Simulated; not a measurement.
# NaHF2: properties at the relaxed cell

The task, for NaHF2: see whether it has a gap, which orbitals make up the states near it and how charge is shared, locate the band edges and the effective masses and compare with the cell as listed.

Method: DFT PBE+D3(BJ), scalar-relativistic, plane waves, PAW.

## (1) Starting point

Symmetry: R-3m, No. 166, trigonal system. Conventional cell: a = 3.474 Å, b = 3.474 Å, c = 13.827 Å, α = 90.00°, β = 90.00°, γ = 120.00°. Around Na (site symmetry -3m) lie 6 F at 2.32 Å. H (site symmetry -3m) is surrounded by 2 F at 1.14 Å. F (site symmetry 3m) is surrounded by 1 H at 1.14 Å.

As a file:

```
CELL_PARAMETERS angstrom
1.73676 1.00272 4.60888
-1.73676 1.00272 4.60888
0.00000 -2.00544 4.60888
ATOMIC_POSITIONS crystal
Na 0.00000 0.00000 0.00000
H 0.50000 0.50000 0.50000
F 0.41729 0.41729 0.41729
F 0.58271 0.58271 0.58271
```

This cell was relaxed beforehand with the same method: volume 12.04 Å³/atom, gap on the mesh 6.94 eV.

## (2) Static run: bands, density of states and charges

Input file input.yaml:

```yaml
crystal:
  lattice:
    - [1.7367649162, 1.0027216919, 4.6088801848]
    - [-1.7367649162, 1.0027216919, 4.6088801848]
    - [0.0, -2.0054433838, 4.6088801848]
  atoms:
    - { symbol: Na, position: [0.0, 0.0, 0.0] }
    - { symbol: H, position: [0.5, 0.5, 0.5] }
    - { symbol: F, position: [0.417285482, 0.417285482, 0.417285482] }
    - { symbol: F, position: [0.582714518, 0.582714518, 0.582714518] }
basis:
  ecutwfc: 420
kpoints:
  mp_grid: { grid: [9, 9, 9] }
  band_path:
    path:
      - [[0.0, 0.0, 0.0], [0.5, 0.5, 0.5], [0.80177757, 0.19822243, 0.5]]
      - [[0.5, -0.19822243, 0.19822243], [0.5, 0.0, 0.0], [0.0, 0.0, 0.0], [0.34911122, -0.34911122, 0.0]]
      - [[0.65088878, 0.0, 0.34911122], [0.5, 0.0, 0.5], [0.0, 0.0, 0.0]]
    npoints: 14
hamiltonian:
  xc: pbe
  dispersion: d3bj
scf:
  occupations: { method: gaussian, width: 0.02 }
  n_extra_bands: 10
output:
  forces: true
  stress: true
  eigenvalues: true
  populations: true
  dos: { projected: true, de: 0.02, nscf_kmesh: { grid: [14, 14, 14] } }
  bader: true
  write_density: true
  write_potential: true
  elf: true
  volumetric_format: npy
```

Launch:

```console
$ dft run input.yaml --threads 1 --pin off --max-ram 2560MiB --backend cpu --events-out ev --progress --plain --runs-dir out
```

Output:

```text
Warning: RAYON_NUM_THREADS=1 ignored (pool sized by the plan → 1); use --threads N
basis.fft_grid_basis auto: the FFT boxes are laid along the combinations [[1, -1, 0], [0, 1, 0], [0, -1, 1]] of the cell's own vectors, 3.474, 5.026 and 3.474 Å long. The dense box has 24×36×24 points. Along the cell's own vectors, as sized, it would have 36×36×36, 2.25 times as many. Of the 12 symmetry operations that the crystal satisfies within crystal.symmetry.tolerance (time reversal apart; of a slab, those that keep its plane) the dense box along the cell's own vectors carries 12, and the one as laid loses 8 of those. basis.fft_grid_basis: typed keeps the cell's own vectors: state it where this run's energies or levels are differenced outside the engine with another run's, or held beside a run that keeps those vectors. Those combinations have planes normal to reciprocal vector 3, as the cell's own vectors have. Each planar average written beside output.write_density, output.write_potential has a row for each plane of the box: 24. The volumetric files lie along those combinations, not along the cell's own vectors: a cube or XSF file states them, and fields.json those of NumPy files.
scf.n_extra_bands = 10 over 12 filled bands (N_el = 24.0): the run solves 22 bands
Engine: dft, aarch64-unknown-linux-gnu
Pseudopotentials: kind: paw
Pseudopotential: Na, paw, valence charge 9, recommended cutoff 420 eV (normal), Na.paw
Pseudopotential: H, paw, valence charge 1, recommended cutoff 420 eV (normal), H.paw
Pseudopotential: F, paw, valence charge 7, recommended cutoff 420 eV (normal), F.paw
Functional definition: PBE
  parameter kappa = 0.804
  parameter beta = 0.06672455060314922
  exchange = pbe_x(kappa = kappa, mu = beta*pi^2/3)
  correlation = pbe_c(beta = beta)
Crystal: 4 atoms, lattice volume = 48.158 Å³
Basis set: ecut = 420 eV, 957 PW (Γ), FFT grids on a1−a2, a2, −a2+a3, exchange–correlation on 48×72×48 points (8 copies of the dense FFT grid, shifted against one another)
Bands: 22, of which v1, the nominal top of the filled ones, is band 12 counted from 1 (11 counted from 0)
Symmetry: 12 space group operations
Space group: R-3m (ITA 166), of the structure as read, at distance tolerance 3.6e-5 Å
k-points: 85 of 729
Non-local potential: Na, projectors of the file, l = 0: 3, l = 1: 2, l = 2: 1
Non-local potential: H, projectors of the file, l = 0: 2, l = 1: 1
Non-local potential: F, projectors of the file, l = 0: 2, l = 1: 2, l = 2: 1
PAW form: soft (Blöchl's): semilocal exchange-correlation on the pseudo side does not see the compensation charge
PAW one-centre angular grid: Na, 110 points (default); XC on 64 Gauss nodes
PAW one-centre angular grid: H, 110 points (default); XC on 64 Gauss nodes
PAW one-centre angular grid: F, 110 points (default); XC on 64 Gauss nodes
Initial density: superposition of atomic densities (neutral atoms: chi_scale 0, normalization atom), corrected by the library's trained network
Initial wavefunctions: pseudopotential atomic-orbital guess
Functional: x = pbe(κ = 0.804, μ = 0.2195149727645171), c = pbe(β = 0.06672455060314922)
SCF iter   1: F=—  HF=-3122.798137 eV  |F-HF|=—  |Δ(HF+E_count)|=         —  Δρ=1.25e-3  dr2=2.08e-4  ethr=1.77e-3  ⟨swp⟩=6.0  Hψ=8183  notcnv=0  defer=67
preconditioner: auto → none  [insulator: Δε(μ)=6.940 eV  Ē_g=26.635 eV  σ=0.020 eV  W_gap=1.00  n_scr=14 (ndim 8)  ℏωp=25.1 eV  f_vac=0.263  D(μ)=0.00/eV (n_scr^D=0)  ε∞_Penn≈1.9]
SCF iter   2: F=—  HF=-3122.799205 eV  |F-HF|=—  |Δ(HF+E_count)|=   1.07e-3  Δρ=6.95e-4  dr2=6.14e-5  ethr=8.68e-7  ⟨swp⟩=2.0  Hψ=4171  notcnv=0  defer=246
SCF iter   3: F=—  HF=-3122.799433 eV  |F-HF|=—  |Δ(HF+E_count)|=   2.28e-4  Δρ=2.66e-4  dr2=1.26e-5  ethr=2.56e-7  ⟨swp⟩=2.0  Hψ=2775  notcnv=0  defer=246
SCF iter   4: F=—  HF=-3122.799470 eV  |F-HF|=—  |Δ(HF+E_count)|=   3.62e-5  Δρ=4.28e-5  dr2=6.55e-7  ethr=5.23e-8  ⟨swp⟩=2.0  Hψ=2599  notcnv=0  defer=246
iter 5 did not close the SCF: its close was put off for the readings that it lacked (scf_convergence_deferred on its scf_iter line)
SCF iter   5: F=-3122.799469 eV  HF=-3122.799469 eV  |F-HF|=7.30e-8  |Δ(HF+E_count)|=   2.56e-7  Δρ=1.86e-5  dr2=8.63e-8  ethr=2.73e-9  ⟨swp⟩=2.2  Hψ=2083  notcnv=0  defer=246
SCF iter   6: F=-3122.799469 eV  HF=-3122.799469 eV  |F-HF|=3.34e-9  |Δ(HF+E_count)|=   9.77e-8  Δρ=3.03e-6  dr2=1.77e-9  ethr=3.60e-10  ⟨swp⟩=9.6  Hψ=10252  notcnv=0
SCF 1 converged in 6 iterations: F = -3122.799469 eV  dr2 = 1.77e-9
NSCF: frozen V_eff on 101 k-points
NSCF: frozen V_eff on 288 k-points
SCF converged after 6 iterations
Free energy (F): -3122.799469 eV
Harris-Foulkes:  -3122.799469 eV  (|F-HF|=3.34e-9)
Internal energy: -3122.799469 eV  (E = F + TS)
E sigma→0 (E₀):  -3122.799469 eV
Fermi energy:    1.714218 eV
--- Per-component energies (eV) ---
  E_band       = -340.553038
  E_kinetic    = 548.548857
  E_local      = -2678.495892  (includes V_loc(G=0)·N_el)
  E_nonlocal   = 263.643696
  E_hartree    = 982.858254
  E_xc         = -208.335058
  E_vxc        = -267.231561  (∫ρ·V_xc dr)
  E_paw        = -664.948966  (= ΣΔE_a)
  E_vpaw       = -172.738323  (= ΣTr[D̂ρ^β])
  E_aug_tail   = 0.003364  (compensation charges beyond the density's cutoff)
  E_ewald      = -1365.742037
  E_disp       = -0.331687  (pairwise vdW)
  E_smearing   = -0.000000  (= −TS)
  E_closure    = 0.000000  (closes the sum)
  Σ components = -3122.799469   (vs F -3122.799469, Δ=0.00e0)
--- Forces (eV/Å), atoms counted from 1 ---
  atom   1  Na     0.00000000     0.00000000     0.00000000
  atom   2  H     -0.00000000     0.00000000     0.00000000
  atom   3  F      0.00000000    -0.00000000    -0.00050442
  atom   4  F      0.00000000    -0.00000000     0.00050442
  max |Σ_I F_I| component: 5.78e-19 eV/Å
--- Stress (GPa, compression-positive) ---
        0.037056       0.000000       0.000000
        0.000000       0.037056       0.000000
        0.000000       0.000000       0.005784
  P = ⅓ Tr σ = 0.0266 GPa (0.266 kbar)
--- Band table (eV; the first three rows and the last of 85) ---
  k-point 0: bands = ["-48.3108", "-22.2040", "-21.1723", "-20.2031", "-20.2031", "-19.9899", "-6.6570", "-2.2403", "-2.2403", "-1.9754", "-1.9754", "-1.9217", "5.1860", "11.4646", "12.6707", "15.6078", "17.3542", "17.3542", "19.3689", "19.3689", "20.1193", "21.4741"]
  k-point 1: bands = ["-48.3103", "-22.2065", "-21.1504", "-20.2051", "-20.1946", "-20.0126", "-6.6182", "-2.3911", "-2.2592", "-2.0627", "-1.9861", "-1.8898", "5.5169", "11.5565", "12.8185", "15.4391", "16.1579", "17.4092", "18.4319", "19.0955", "20.5809", "21.3259"]
  k-point 2: bands = ["-48.3090", "-22.2129", "-21.0907", "-20.2102", "-20.1754", "-20.0720", "-6.5180", "-2.7418", "-2.3072", "-2.1714", "-2.0138", "-1.9203", "6.3979", "11.7525", "13.2282", "14.1009", "15.5869", "16.8971", "17.5241", "18.6315", "19.5267", "22.1044"]
  k-point 84: bands = ["-48.3102", "-22.1766", "-21.1159", "-20.2051", "-20.1701", "-20.1389", "-6.0880", "-2.8207", "-2.5208", "-2.4560", "-1.8157", "-1.7711", "7.1780", "8.2964", "14.3296", "15.8388", "17.5384", "17.8777", "18.3762", "18.5931", "20.6885", "21.6983"]
--- Löwdin populations: 4 sites ---
  site symbol       q [e]
     0     Na      8.1933
     1      H      0.5595
     2      F      7.5830
     3      F      7.5830
  spilling = 0.003387 (of n_electrons = 24.000000)
--- Bader charges: 4 sites ---
  site symbol  charge [e]  shift [e]
     0     Na      0.8980     0.0006
     1      H      0.7159     0.0034
     2      F     -0.8070     0.0014
     3      F     -0.8070     0.0014
  estimated error of the sums over rays = 1.9e-4 e
```

Run time: 66 s. Hardware: 1 thread of Arm Neoverse N1, shared host; peak memory 0.41 GiB.

Per atom:

```tsv
atom	Löwdin electrons	Bader charge (e)	Bader volume (Å³)
Na1	8.19	+0.90	8.5
H2	0.56	+0.72	1.1
F3	7.58	-0.81	18.9
F4	7.58	-0.81	18.9
```

bands.tsv at the labelled points (eV, zero at the valence-band top; the bands nearest the gap):

| point | band 9 | band 10 | band 11 | band 12 | band 13 | band 14 |
| --- | --- | --- | --- | --- | --- | --- |
| Γ | -0.49 | -0.22 | -0.22 | -0.17 | 6.94 | 13.22 |
| T | -0.69 | -0.69 | 0.00 | 0.00 | 8.71 | 9.79 |
| H2 | -1.10 | -0.84 | -0.31 | -0.30 | 12.43 | 12.72 |
| H0 | -1.10 | -0.84 | -0.31 | -0.30 | 12.43 | 12.72 |
| L | -0.65 | -0.51 | -0.35 | -0.31 | 11.09 | 11.84 |
| Γ | -0.49 | -0.22 | -0.22 | -0.17 | 6.94 | 13.22 |
| S0 | -1.16 | -0.60 | -0.54 | -0.23 | 12.53 | 12.54 |
| S2 | -1.16 | -0.60 | -0.54 | -0.23 | 12.53 | 12.54 |
| F | -0.82 | -0.80 | -0.52 | -0.12 | 12.01 | 12.14 |
| Γ | -0.49 | -0.22 | -0.22 | -0.17 | 6.94 | 13.22 |

Highest filled and lowest empty level along the path:

```
distance (1/Å)  highest filled (eV)  lowest empty (eV)
          0.00                -0.17               6.94
          0.19                -0.16               7.17
          0.39                -0.07               7.77
          0.58                -0.01               8.52
          0.84                -0.01               8.81
          1.15                -0.06               9.62
          1.46                -0.17              10.98
          1.77                -0.30              12.43
          1.93                -0.30              12.29
          2.13                -0.29              11.65
          2.34                -0.29              11.20
          2.57                -0.31              10.88
          2.87                -0.24               9.22
          3.18                -0.15               7.75
          3.48                -0.16               6.97
          3.83                -0.12               7.36
          4.19                -0.15               8.94
          4.55                -0.22              11.05
          4.82                -0.23              12.53
          4.98                -0.19              12.27
          5.13                -0.15              12.10
          5.29                -0.12              12.02
          5.53                -0.12              11.04
          5.86                -0.14               9.07
          6.18                -0.18               7.55
          6.51                -0.17               6.94
```

States per cell in windows of 1 eV, from dos.tsv and pdos.tsv (zero at the valence-band top):

| from | to | total | Na 3s | H 1s | F 2p |
| --- | --- | --- | --- | --- | --- |
| -4 | -3 | 0.00 | 0.00 | 0.00 | 0.00 |
| -3 | -2 | 0.00 | 0.00 | 0.00 | 0.00 |
| -2 | -1 | 1.85 | 0.07 | 0.00 | 1.77 |
| -1 | 0 | 8.11 | 0.03 | 0.00 | 8.02 |
| 0 | 1 | 0.04 | 0.00 | 0.00 | 0.04 |
| 1 | 2 | 0.00 | 0.00 | 0.00 | 0.00 |
| 2 | 3 | 0.00 | 0.00 | 0.00 | 0.00 |
| 3 | 4 | 0.00 | 0.00 | 0.00 | 0.00 |
| 4 | 5 | 0.00 | 0.00 | 0.00 | 0.00 |
| 5 | 6 | 0.00 | 0.00 | 0.00 | 0.00 |
| 6 | 7 | 0.00 | 0.00 | 0.00 | 0.00 |
| 7 | 8 | 0.13 | 0.09 | 0.01 | 0.01 |
| 8 | 9 | 0.31 | 0.18 | 0.05 | 0.02 |
| 9 | 10 | 0.43 | 0.22 | 0.08 | 0.03 |
| 10 | 11 | 0.62 | 0.30 | 0.11 | 0.04 |

Below -4 eV lie 14 or so more states.

The maps below are laid out on this run's own conventional cell (a, b, c = 3.474, 3.474, 13.827 Å).

Density in a lattice plane of the grid's cell (edges 3.47 and 13.83 Å, at 0.000 of the third edge), which holds Na and H and F.

Ten even steps from ' ' (0.00 e/Å³) to '@' (20.75 e/Å³):
```
            
            
            
            
            
            
            
==          
::          
            
::          
==          
            
            
            
            
            
            
            
@@..      ..
```
Columns run along the first of these edges and rows up along the second, over one cell in 6 and 20 even steps from the bottom left corner. Atoms in the plane (fractional): Na at (0.00, 0.00), H at (0.00, 0.50), F at (0.00, 0.42), F at (0.00, 0.58).

ELF in the same plane.

Ten even steps from ' ' (0.00) to '@' (0.83):
```
**....++....
    ==**==  
            
    ..::..  
    ==**==  
            
**==      ==
##@@--  --@@
@@%%--  --%%
%%::      ::
@@%%--  --%%
##@@--  --@@
**==      ==
            
    ==**==  
    ..::..  
            
    ==**==  
**....++....
..##      ##
```
Columns run along the first of these edges and rows up along the second, over one cell in 6 and 20 even steps from the bottom left corner. Atoms in the plane (fractional): Na at (0.00, 0.00), H at (0.00, 0.50), F at (0.00, 0.42), F at (0.00, 0.58).

Both are smooth fields of the valence electrons: close to the nuclei they are not physical.

Maxima of ELF outside the ion cores: 0.83 in the shell around F, 0.5 Å from F; 0.73 at H.

## (3) Seeking the band edges over the whole zone

Input file input.yaml:

```yaml
crystal:
  lattice:
    - [1.7367649162, 1.0027216919, 4.6088801848]
    - [-1.7367649162, 1.0027216919, 4.6088801848]
    - [0.0, -2.0054433838, 4.6088801848]
  atoms:
    - { symbol: Na, position: [0.0, 0.0, 0.0] }
    - { symbol: H, position: [0.5, 0.5, 0.5] }
    - { symbol: F, position: [0.417285482, 0.417285482, 0.417285482] }
    - { symbol: F, position: [0.582714518, 0.582714518, 0.582714518] }
basis:
  ecutwfc: 420
kpoints:
  mp_grid: { grid: [9, 9, 9] }
  band_path: { path: [VBM, CBM], npoints: 2 }
hamiltonian:
  xc: pbe
  dispersion: d3bj
scf:
  occupations: { method: gaussian, width: 0.02 }
output:
  forces: false
  stress: false
  eigenvalues: true
checkpoint:
  read: start.run
  write: ck
  compress: false
  write_wavefunctions: false
  write_every: 100000
```

Launch:

```console
$ dft run input.yaml --threads 1 --pin off --max-ram 2560MiB --backend cpu --events-out ev --progress --plain --runs-dir out
```

Output (excerpt; [...] marks lines left out):

```text
[...]
SCF converged after 2 iterations
Free energy (F): -3122.799564 eV
[...]
E sigma→0 (E₀):  -3122.799564 eV
Fermi energy:    1.714125 eV
[...]
--- Band table (eV; the first three rows and the last of 85) ---
  k-point 0: bands = ["-48.3106", "-22.2040", "-21.1723", "-20.2029", "-20.2029", "-19.9899", "-6.6571", "-2.2404", "-2.2404", "-1.9754", "-1.9754", "-1.9218", "5.1859", "11.4644", "12.6707", "15.6077"]
[...]
```

Wall time 7.9 s (1 thread of Arm Neoverse N1, shared host); peak memory 0.31 GiB.

start.run is the saved state of the run that this one goes on from.

[end of part 1 of 2]
